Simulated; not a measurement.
# YSi2: response to strain

Aim: deform YSi2 (equal xy, yz and zx engineering shear strains of +1 %) and compute stress, forces and field gradients with LAPW, PAW and all-electron datasets made for the crystal.

Program: an electronic-structure code. Level of theory: DFT PBEsol, scalar-relativistic. These are calculated values, not measurements.

## 1. The structure to begin with

Symmetry: P6/mmm, No. 191, hexagonal system. Conventional cell: a = 3.830 Å, b = 3.830 Å, c = 4.140 Å, α = 90.00°, β = 90.00°, γ = 120.00°. Y (site symmetry 6/mmm) is surrounded by 12 Si at 3.03 Å. Around Si (site symmetry -6m2) lie 3 Si at 2.21 Å and 6 Y at 3.03 Å.

As a file:

```cif
data_structure
_symmetry_space_group_name_H-M 'P6/mmm'
_symmetry_Int_Tables_number 191
_cell_length_a 3.8300
_cell_length_b 3.8300
_cell_length_c 4.1400
_cell_angle_alpha 90.000
_cell_angle_beta 90.000
_cell_angle_gamma 120.000
_cell_volume 52.59
loop_
_atom_site_label
_atom_site_type_symbol
_atom_site_symmetry_multiplicity
_atom_site_Wyckoff_symbol
_atom_site_fract_x
_atom_site_fract_y
_atom_site_fract_z
_atom_site_occupancy
Y1 Y 1 a 0.00000 0.00000 0.00000 1
Si1 Si 2 d 0.33333 0.66667 0.50000 1
```

The file gives the conventional cell by its symmetry; the runs use the cell typed in the input.

Atoms are numbered in the order of the input: Y1, Si2, Si3.

## 2. The deformed structure

Space group P6/mmm before, P-1 after.

## 3. All-electron LAPW

Contents of input.yaml:

```yaml
crystal:
  lattice:
    - [3.8300011707, 0.0191500058, 0.0191500058]
    - [-1.8984161938, 3.3073033074, 0.0070093886]
    - [0.0207, 0.0207, 4.14]
  atoms:
    - { symbol: "Y", position: [0.0, 0.0, 0.0] }
    - { symbol: Si, position: [0.3333333333, 0.6666666667, 0.5] }
    - { symbol: Si, position: [0.6666666667, 0.3333333333, 0.5] }
kpoints:
  mp_grid: { grid: [12, 12, 10] }
  band_path:
    path:
      - [0.0, 0.0, 0.0]
      - [0.0, -0.5, 0.0]
      - [0.0, 0.0, 0.5]
      - [0.0, 0.0, 0.0]
      - [-0.5, 0.0, 0.0]
      - [-0.5, 0.5, -0.5]
      - [0.0, 0.0, 0.0]
      - [-0.5, 0.0, -0.5]
      - [-0.5, 0.5, 0.0]
    npoints: 5
scf:
  occupations: { method: fermi_dirac, width: 0.05 }
hamiltonian:
  xc: pbesol
  pseudopotentials: { kind: all_electron, lapw: { basis_error: 0.001 } }
output:
  forces: true
  stress: true
  eigenvalues: true
```

Run with:

```
> dft run input.yaml --threads 1 --pin off --max-ram 4096MiB --backend cpu --events-out ev --progress --plain --runs-dir out
```

Output, cut to the lines that bear on the results:

```text
LAPW: plane waves up to 8.385 Å⁻¹, error target 1.0e-3 eV per atom; small_component_spin mean_spin; Si in spheres of 1.101 Å, 12 of its electrons in bands, Dirac shells []; Y in spheres of 1.241 Å, 29 of its electrons in bands, Dirac shells []
[...]
Pseudopotentials: kind: all_electron
Pseudopotential: Y, LAPW, valence charge 29, Koelling and Harmon's equation, gaussian nucleus
Pseudopotential: Si, LAPW, valence charge 12, Koelling and Harmon's equation, gaussian nucleus
Functional definition: PBEsol
[...]
Crystal: 3 atoms, lattice volume = 52.589 Å³
Basis set: ecut = 267.85196069057514 eV, 535 PW (Γ), exchange–correlation at level 2
Bands: 32, of which v1, the nominal top of the filled ones, is band 27 counted from 1 (26 counted from 0)
Symmetry: 2 space group operations
Space group: P-1 (ITA 2), of the structure as read, at distance tolerance 3.7e-5 Å
k-points: 724 of 1440
[...]
SCF iter   1: F=—  HF=-107823.498469 eV  |F-HF|=—  |Δ(HF+E_count)|=         —  Δρ=2.79e-2  dr2=8.34e-1  ethr=1.57e-3  ⟨swp⟩=2.0  Hψ=151468  notcnv=0
[...]
the basis was enlarged: its passes take 169.4 KiB over the memory plan, 1 of 1 planned eigensolver slots
[...]
SCF iter   8: F=-107823.237060 eV  HF=-107823.237060 eV  |F-HF|=3.28e-8  |Δ(HF+E_count)|=   4.49e-7  Δρ=1.24e-5  dr2=9.93e-8  ethr=1.46e-9  ⟨swp⟩=2.3  Hψ=63077  notcnv=0
[...]
NSCF: frozen V_eff on 41 k-points
SCF converged after 8 iterations
Free energy (F): -107823.237060 eV
[...]
E sigma→0 (E₀):  -107823.230127 eV
Entropy (-TS):   -0.013866 eV (-4.622 meV/atom)
Fermi energy:    13.935006 eV
[...]
--- Forces (eV/Å), atoms counted from 1 ---
  atom   1  Y      0.00000000     0.00000000     0.00000000
  atom   2  Si    -0.18711644     0.00275837    -0.00274188
  atom   3  Si     0.18711644    -0.00275837     0.00274188
[...]
--- Stress (GPa, compression-positive) ---
       15.130410      -0.505245      -0.640949
       -0.505245      15.083515      -0.640397
       -0.640949      -0.640397      -2.231135
  P = ⅓ Tr σ = 9.3276 GPa (93.276 kbar)
--- Band table (eV; the first three rows and the last of 724) ---
[...]
```

It took 3.8 min on 1 thread of Arm Neoverse V2, shared host; peak memory 2.4 GiB.

This run gives: pressure 9.33 GPa; no gap; largest force 0.187 eV/Å.

## 4. Frozen-core PAW

Contents of input.yaml:

```yaml
crystal:
  lattice:
    - [3.8300011707, 0.0191500058, 0.0191500058]
    - [-1.8984161938, 3.3073033074, 0.0070093886]
    - [0.0207, 0.0207, 4.14]
  atoms:
    - { symbol: "Y", position: [0.0, 0.0, 0.0] }
    - { symbol: Si, position: [0.3333333333, 0.6666666667, 0.5] }
    - { symbol: Si, position: [0.6666666667, 0.3333333333, 0.5] }
kpoints:
  mp_grid: { grid: [12, 12, 10] }
scf:
  occupations: { method: fermi_dirac, width: 0.05 }
hamiltonian:
  xc: pbesol
  pseudopotentials: { kind: paw }
output:
  forces: true
  stress: true
  eigenvalues: true
  efg: { contact_densities: true }
```

Run with:

```
> dft run input.yaml --threads 1 --pin off --max-ram 4096MiB --backend cpu --events-out ev --progress --plain --runs-dir out
```

Output:

```text
Y: output.efg is read without spin–orbit coupling, which moves field gradients at and beside such atoms by some per cent and up to a factor of two; PAW files take it under magnetization.noncollinear and magnetization.spin_orbit
Engine: dft
Pseudopotentials: kind: paw
Pseudopotential: Y, paw, valence charge 11, recommended cutoff 420 eV (normal)
Pseudopotential: Si, paw, valence charge 4, recommended cutoff 420 eV (normal)
[... 1 set-up line as earlier in the session ...]
  exchange = pbesol_x
  correlation = pbesol_c
Crystal: 3 atoms, lattice volume = 52.589 Å³
Basis set: ecut = 420 eV, 1033 PW (Γ), exchange–correlation on 54×54×60 points (8 copies of the dense FFT grid, shifted against one another)
Bands: 14, of which v1, the nominal top of the filled ones, is band 10 counted from 1 (9 counted from 0)
[... 2 set-up lines as earlier in the session ...]
k-points: 724 of 1440
Non-local potential: Y, projectors of the file, l = 0: 3, l = 1: 2, l = 2: 2, l = 3: 1
Non-local potential: Si, projectors of the file, l = 0: 2, l = 1: 2, l = 2: 2
PAW form: soft (Blöchl's): semilocal exchange-correlation on the pseudo side does not see the compensation charge
PAW frozen core: Y, regenerated for the run's functional, and the local potential with it (the file was generated under x = pbe(κ = 0.804, μ = 0.2195149727645171), c = pbe(β = 0.06672455060314922))
PAW frozen core: Si, regenerated for the run's functional, and the local potential with it (the file was generated under x = pbe(κ = 0.804, μ = 0.2195149727645171), c = pbe(β = 0.06672455060314922))
PAW one-centre angular grid: Y, 590 points (default); XC on 64 Gauss nodes
PAW one-centre angular grid: Si, 110 points (default); XC on 64 Gauss nodes
Initial density: superposition of atomic densities (neutral atoms: chi_scale 0, normalization atom), corrected by the library's trained network
Initial wavefunctions: pseudopotential atomic-orbital guess
Functional: x = pbesol(κ = 0.804, μ = 0.12345679012345678), c = pbesol(β = 0.046)
SCF iter   1: F=—  HF=-5039.631767 eV  |F-HF|=—  |Δ(HF+E_count)|=         —  Δρ=2.39e-3  dr2=4.76e-3  ethr=1.77e-3  ⟨swp⟩=5.3  Hψ=60380  notcnv=0
preconditioner: auto → none  [metal: Δε(μ)=0.002 eV  Ē_g=7.749 eV  σ=0.050 eV  W_gap=0.01  n_scr=8 (ndim 8)  ℏωp=17.0 eV  f_vac=0.000  D(μ)=1.72/eV (n_scr^D=14)  sad-step TF]
SCF iter   2: F=—  HF=-5039.630696 eV  |F-HF|=—  |Δ(HF+E_count)|=   1.07e-3  Δρ=1.32e-3  dr2=1.24e-3  ethr=2.51e-5  ⟨swp⟩=1.6  Hψ=17583  notcnv=0
SCF iter   3: F=—  HF=-5039.630485 eV  |F-HF|=—  |Δ(HF+E_count)|=   2.11e-4  Δρ=2.81e-4  dr2=1.42e-4  ethr=6.50e-6  ⟨swp⟩=2.4  Hψ=14025  notcnv=0
SCF iter   4: F=—  HF=-5039.630446 eV  |F-HF|=—  |Δ(HF+E_count)|=   3.89e-5  Δρ=6.80e-5  dr2=5.41e-6  ethr=7.49e-7  ⟨swp⟩=2.3  Hψ=12834  notcnv=0
SCF iter   5: F=—  HF=-5039.630450 eV  |F-HF|=—  |Δ(HF+E_count)|=   4.51e-6  Δρ=2.37e-5  dr2=5.97e-7  ethr=2.85e-8  ⟨swp⟩=2.0  Hψ=14154  notcnv=0
SCF iter   6: F=—  HF=-5039.630450 eV  |F-HF|=—  |Δ(HF+E_count)|=   1.57e-7  Δρ=1.01e-5  dr2=1.61e-7  ethr=5.26e-10  ⟨swp⟩=5.2  Hψ=47417  notcnv=0
SCF iter   7: F=-5039.630450 eV  HF=-5039.630450 eV  |F-HF|=8.72e-9  |Δ(HF+E_count)|=   4.33e-8  Δρ=2.75e-6  dr2=1.10e-8  ethr=5.26e-10  ⟨swp⟩=4.0  Hψ=31055  notcnv=0
SCF 1 converged in 7 iterations: F = -5039.630450 eV  dr2 = 1.10e-8
SCF converged after 7 iterations
Free energy (F): -5039.630450 eV
Harris-Foulkes:  -5039.630450 eV  (|F-HF|=8.72e-9)
Internal energy: -5039.616574 eV  (E = F + TS)
E sigma→0 (E₀):  -5039.623512 eV
Entropy (-TS):   -0.013877 eV (-4.626 meV/atom)
Fermi energy:    12.085108 eV
--- Per-component energies (eV) ---
  E_band       = -48.626211
  E_kinetic    = 396.335022
  E_local      = -569.534675  (includes V_loc(G=0)·N_el)
  E_nonlocal   = 104.467406
  E_hartree    = 189.508692
  E_xc         = -286.550509
  E_vxc        = -299.026304  (∫ρ·V_xc dr)
  E_paw        = -3771.781050  (= ΣΔE_a)
  E_vpaw       = -59.885679  (= ΣTr[D̂ρ^β])
  E_aug_tail   = 0.000015  (compensation charges beyond the density's cutoff)
  E_ewald      = -1102.273369
  E_core_change = 0.211894  (= ΣΔE_core)
  E_smearing   = -0.013877  (= −TS)
  E_closure    = 0.000000  (closes the sum)
  Σ components = -5039.630450   (vs F -5039.630450, Δ=0.00e0)
--- Forces (eV/Å), atoms counted from 1 ---
  atom   1  Y      0.00000000     0.00000000     0.00000000
  atom   2  Si    -0.18737987     0.00277339    -0.00274438
  atom   3  Si     0.18737987    -0.00277339     0.00274438
  max |Σ_I F_I| component: 0.00e0 eV/Å
--- Stress (GPa, compression-positive) ---
       15.207589      -0.508681      -0.640959
       -0.508681      15.160902      -0.640401
       -0.640959      -0.640401      -2.224387
  P = ⅓ Tr σ = 9.3814 GPa (93.814 kbar)
--- PAW observables at the nuclei: V_zz in 10²¹ V/m², potentials from the cell's mean, atoms counted from 1 ---
  atom   1  Y  V_zz =    +0.833153   η = 0.6191   by run symmetry: allowed
            electrostatic potential = -5717.700691 V   contact ρ = 443141.212826 e/Å³
  atom   2  Si V_zz =    -0.668274   η = 0.5914   by run symmetry: allowed
            electrostatic potential = -1364.582179 V   contact ρ = 12760.362673 e/Å³
  atom   3  Si V_zz =    -0.668274   η = 0.5914   by run symmetry: allowed
            electrostatic potential = -1364.582179 V   contact ρ = 12760.362673 e/Å³
--- Band table (eV; the first three rows and the last of 724) ---
  k-point 0: bands = ["-30.3437", "-10.4881", "-10.3265", "-10.3157", "-0.8699", "8.6981", "8.7512", "8.9088", "10.0229", "12.2245", "13.2231", "13.3521", "14.6041", "14.6385"]
  k-point 1: bands = ["-30.3432", "-10.5052", "-10.3254", "-10.3146", "-0.7905", "8.2316", "8.7510", "8.8033", "10.6940", "12.2843", "12.7506", "12.8546", "15.0114", "15.0875"]
  k-point 2: bands = ["-30.3420", "-10.5495", "-10.3226", "-10.3118", "-0.5725", "7.2506", "8.9016", "8.9512", "11.6996", "12.0687", "12.1570", "12.5021", "14.2486", "14.3311"]
  k-point 723: bands = ["-30.3168", "-10.5919", "-10.5559", "-10.3820", "1.5920", "3.7855", "7.2412", "8.4726", "8.8029", "11.7003", "14.7670", "16.3114", "16.3563", "16.4232"]
```

Wall time 30 s (1 thread of Arm Neoverse V2, shared host); peak memory 0.71 GiB.

In short: pressure 9.38 GPa; no gap; largest force 0.187 eV/Å; Vzz Y1 0.83 (η = 0.62), Si2 -0.67 (η = 0.59) (10²¹ V/m²).

## 5. All-electron PAW on datasets made for the crystal

input.yaml, as its differences from that of step 4:

```diff
@@ -15,3 +15,3 @@
   xc: pbesol
-  pseudopotentials: { kind: paw }
+  pseudopotentials: { kind: all_electron, datasets: crystal }
 output:
```

Run with:

```
> dft run input.yaml --threads 1 --pin off --max-ram 4096MiB --backend cpu --events-out ev --progress --plain --runs-dir out
```

Output:

```text
hamiltonian.pseudopotentials.datasets: crystal makes datasets for this crystal and solves the spheres of its atoms anew in each pass: cutoff 220.0 eV, the density's 880.0 eV; for an error of 0.50 meV an atom under PBE, 1.5 meV for the cell; an energy difference from a run of another recipe may be off by several times the error for the cell, under r2SCAN by more, where some 0.1 meV an atom stays at smaller errors; Si in spheres of 1.101 Å, 4 of its electrons in bands; Y in spheres of 1.376 Å, 11 of its electrons in bands
Y: output.efg is read without spin–orbit coupling, which moves field gradients at and beside such atoms by some per cent and up to a factor of two; PAW files take it under magnetization.noncollinear and magnetization.spin_orbit
[... 2 set-up lines as earlier in the session ...]
Pseudopotential: Y, paw, valence charge 11, recommended cutoff 220 eV (normal), Koelling and Harmon's equation, gaussian nucleus
Pseudopotential: Si, paw, valence charge 4, recommended cutoff 220 eV (normal), Koelling and Harmon's equation, gaussian nucleus
[... 3 set-up lines as earlier in the session ...]
Crystal: 3 atoms, lattice volume = 52.589 Å³
Basis set: ecut = 220 eV, 393 PW (Γ), exchange–correlation on 40×40×48 points (8 copies of the dense FFT grid, shifted against one another)
Bands: 14, of which v1, the nominal top of the filled ones, is band 10 counted from 1 (9 counted from 0)
[... 2 set-up lines as earlier in the session ...]
k-points: 724 of 1440
Non-local potential: Y, projectors of the file, l = 0: 2, l = 1: 2, l = 2: 2
Non-local potential: Si, projectors of the file, l = 0: 1, l = 1: 1
[... 1 set-up line as earlier in the session ...]
PAW one-centre angular grid: Y, 590 points (default); XC on its mesh's 1893 points in the sphere
PAW one-centre angular grid: Si, 110 points (default); XC on its mesh's 1927 points in the sphere
Initial density: superposition of atomic densities (neutral atoms: chi_scale 0, normalization atom)
[... 2 set-up lines as earlier in the session ...]
iter 1 solved again at ethr=3.87e-3 eV; its pass at ethr=1.00e-1 eV (dr2=7.35e-1 eV) is discarded
SCF iter   1: F=—  HF=-107823.468446 eV  |F-HF|=—  |Δ(HF+E_count)|=         —  Δρ=3.25e-2  dr2=9.70e-1  ethr=3.87e-3  ⟨swp⟩=4.0  Hψ=62011  notcnv=0
preconditioner: auto → none  [metal: Δε(μ)=0.002 eV  Ē_g=8.130 eV  σ=0.050 eV  W_gap=0.01  n_scr=8 (ndim 8)  ℏωp=17.0 eV  f_vac=0.005  D(μ)=1.52/eV (n_scr^D=8)  sad-step TF]
SCF iter   2: F=—  HF=-107823.296604 eV  |F-HF|=—  |Δ(HF+E_count)|=   1.72e-1  Δρ=1.92e-2  dr2=3.19e-1  ethr=3.87e-3  ⟨swp⟩=2.7  Hψ=21062  notcnv=0  defer=14
SCF iter   3: F=—  HF=-107823.251461 eV  |F-HF|=—  |Δ(HF+E_count)|=   4.51e-2  Δρ=6.69e-3  dr2=5.55e-2  ethr=1.68e-3  ⟨swp⟩=4.4  Hψ=29472  notcnv=0  defer=52
iter 4 solved again at ethr=1.13e-5 eV; its pass at ethr=2.92e-4 eV (dr2=2.14e-3 eV) is discarded
SCF iter   4: F=—  HF=-107823.238819 eV  |F-HF|=—  |Δ(HF+E_count)|=   1.26e-2  Δρ=1.39e-3  dr2=2.22e-3  ethr=1.13e-5  ⟨swp⟩=2.3  Hψ=56774  notcnv=0  defer=38
SCF iter   5: F=—  HF=-107823.238361 eV  |F-HF|=—  |Δ(HF+E_count)|=   4.58e-4  Δρ=4.10e-4  dr2=2.07e-4  ethr=1.13e-5  ⟨swp⟩=2.7  Hψ=18264  notcnv=0  defer=18
SCF iter   6: F=—  HF=-107823.238328 eV  |F-HF|=—  |Δ(HF+E_count)|=   3.29e-5  Δρ=8.70e-5  dr2=8.04e-6  ethr=1.09e-6  ⟨swp⟩=3.6  Hψ=21680  notcnv=0  defer=9
SCF iter   7: F=—  HF=-107823.238325 eV  |F-HF|=—  |Δ(HF+E_count)|=   2.33e-6  Δρ=2.53e-5  dr2=9.08e-7  ethr=4.23e-8  ⟨swp⟩=3.0  Hψ=19289  notcnv=0  defer=5
SCF iter   8: F=-107823.238325 eV  HF=-107823.238325 eV  |F-HF|=3.58e-8  |Δ(HF+E_count)|=   2.88e-7  Δρ=5.45e-6  dr2=4.28e-8  ethr=4.78e-9  ⟨swp⟩=3.2  Hψ=21008  notcnv=0  defer=3
SCF 1 converged in 8 iterations: F = -107823.238321 eV  dr2 = 4.28e-8
  Residual-converged pass: ⟨swp⟩=4.6  Hψ=27105  notcnv=0  max |occ|·‖R‖ = 6.5e-6 eV (tolerance 6.5e-6 eV)  dr2=4.63e-8  dr2_onsite=7.98e-9  max |Δocc| = 1.4e-8
SCF converged after 8 iterations
Free energy (F): -107823.238321 eV
Harris-Foulkes:  -107823.238321 eV  (|F-HF|=3.58e-8)
Internal energy: -107823.224455 eV  (E = F + TS)
E sigma→0 (E₀):  -107823.231388 eV
Entropy (-TS):   -0.013866 eV (-4.622 meV/atom)
Past the cutoff: the bands carry plane waves up to 1.75 times it, of which those up to 1.5 times it add -0.000212 eV an atom, each by itself; the spheres take 0.000162 eV an atom off the energy for waves past 1.75 times it
By the cutoff:   a pressure is off by up to 0.006 GPa (1.2 times the spheres' own share and the shells' term, over an atom's volume, and 0.004 GPa: a bound that held against runs at twice the plane waves)
Past the cutoffs: a stress includes 0.0015 GPa for waves and charges beyond them, in addition to the slope of what the spheres take
In the spheres:  the bands' charges fall short by 1.5e-7 e at most (sound up to 1e-3)
Fermi energy:    13.934887 eV
--- Per-component energies (eV) ---
  The terms above E_closure are by the made datasets' own strengths, without shells solved beside the bands.
--- Forces (eV/Å), atoms counted from 1 ---
  atom   1  Y      0.00000000     0.00000000     0.00000000
  atom   2  Si    -0.18709180     0.00274874    -0.00274135
  atom   3  Si     0.18709180    -0.00274874     0.00274135
  max |Σ_I F_I| component: 0.00e0 eV/Å
--- Stress (GPa, compression-positive) ---
       15.123862      -0.505458      -0.640982
       -0.505458      15.076915      -0.640433
       -0.640982      -0.640433      -2.235017
  P = ⅓ Tr σ = 9.3219 GPa (93.219 kbar)
--- PAW observables at the nuclei: V_zz in 10²¹ V/m², potentials from the cell's mean, atoms counted from 1 ---
  atom   1  Y  V_zz =    +0.822741   η = 0.6176   by run symmetry: allowed
            electrostatic potential = -5715.793413 V   contact ρ = 443206.014848 e/Å³
  atom   2  Si V_zz =    -0.793930   η = 0.4847   by run symmetry: allowed
            electrostatic potential = -1362.880965 V   contact ρ = 12769.264256 e/Å³
  atom   3  Si V_zz =    -0.793930   η = 0.4847   by run symmetry: allowed
            electrostatic potential = -1362.880965 V   contact ρ = 12769.264256 e/Å³
--- Band table (eV; the first three rows and the last of 724) ---
  k-point 0: bands = ["-28.4960", "-8.6389", "-8.4771", "-8.4664", "0.9775", "10.5452", "10.5983", "10.7556", "11.8733", "14.0704", "15.0744", "15.2032", "16.4552"]
  k-point 1: bands = ["-28.4955", "-8.6560", "-8.4760", "-8.4653", "1.0569", "10.0792", "10.5981", "10.6504", "12.5438", "14.1303", "14.6017", "14.7054", "16.8613"]
  k-point 2: bands = ["-28.4943", "-8.7002", "-8.4732", "-8.4625", "1.2748", "9.0984", "10.7486", "10.7982", "13.5497", "13.9194", "14.0076", "14.3481", "16.0990"]
  k-point 723: bands = ["-28.4691", "-8.7426", "-8.7066", "-8.5326", "3.4384", "5.6318", "9.0879", "10.3213", "10.6509", "13.5499", "16.6182", "18.1611", "18.2052"]
```

It took 63 s on 1 thread of Arm Neoverse V2, shared host; peak memory 1.3 GiB.

This run gives: pressure 9.32 GPa; no gap; largest force 0.187 eV/Å; Vzz Y1 0.82 (η = 0.62), Si2 -0.79 (η = 0.48) (10²¹ V/m²).

## 6. Stress and forces compared

Stress (GPa, compression positive):

```csv
method,xx,yy,zz,yz,xz,xy
LAPW,15.13,15.08,-2.23,-0.64,-0.64,-0.51
PAW,15.21,15.16,-2.22,-0.64,-0.64,-0.51
crystal datasets,15.12,15.08,-2.24,-0.64,-0.64,-0.51
```

Forces (eV/Å):

```csv
atom,LAPW x,LAPW y,LAPW z,PAW x,PAW y,PAW z,crystal datasets x,crystal datasets y,crystal datasets z
Y1,0.000,0.000,0.000,0.000,0.000,0.000,0.000,0.000,0.000
Si2,-0.187,0.003,-0.003,-0.187,0.003,-0.003,-0.187,0.003,-0.003
Si3,0.187,-0.003,0.003,0.187,-0.003,0.003,0.187,-0.003,0.003
```

| method | pressure (GPa) | largest force (eV/Å) | Vzz Y1 (10²¹ V/m²) | Vzz Si2 (10²¹ V/m²) | SCF cycles, by the record's count |
| --- | --- | --- | --- | --- | --- |
| LAPW | 9.33 | 0.187 | – | – | 8 |
| PAW | 9.38 | 0.187 | 0.83 | -0.67 | 7 |
| crystal datasets | 9.32 | 0.187 | 0.82 | -0.79 | 8 |

## 7. What came out

| quantity | value |
| --- | --- |
| pressure | LAPW 9.33, PAW 9.38, crystal datasets 9.32 GPa |
| largest shear or deviatoric stress (LAPW) | 11.56 GPa |

What this shows: The largest part of the stress beyond the pressure is 11.56 GPa in size, in the zz component; the atoms are carried along and not relaxed. No run of the undeformed cell stands beside it, so pressure and stress hold what the given cell had before the change, as far as its symmetry allows. PAW: stress within 0.08 GPa of LAPW, forces within 1 meV/Å. Crystal datasets: stress within 0.01 GPa of LAPW, forces within 1 meV/Å.
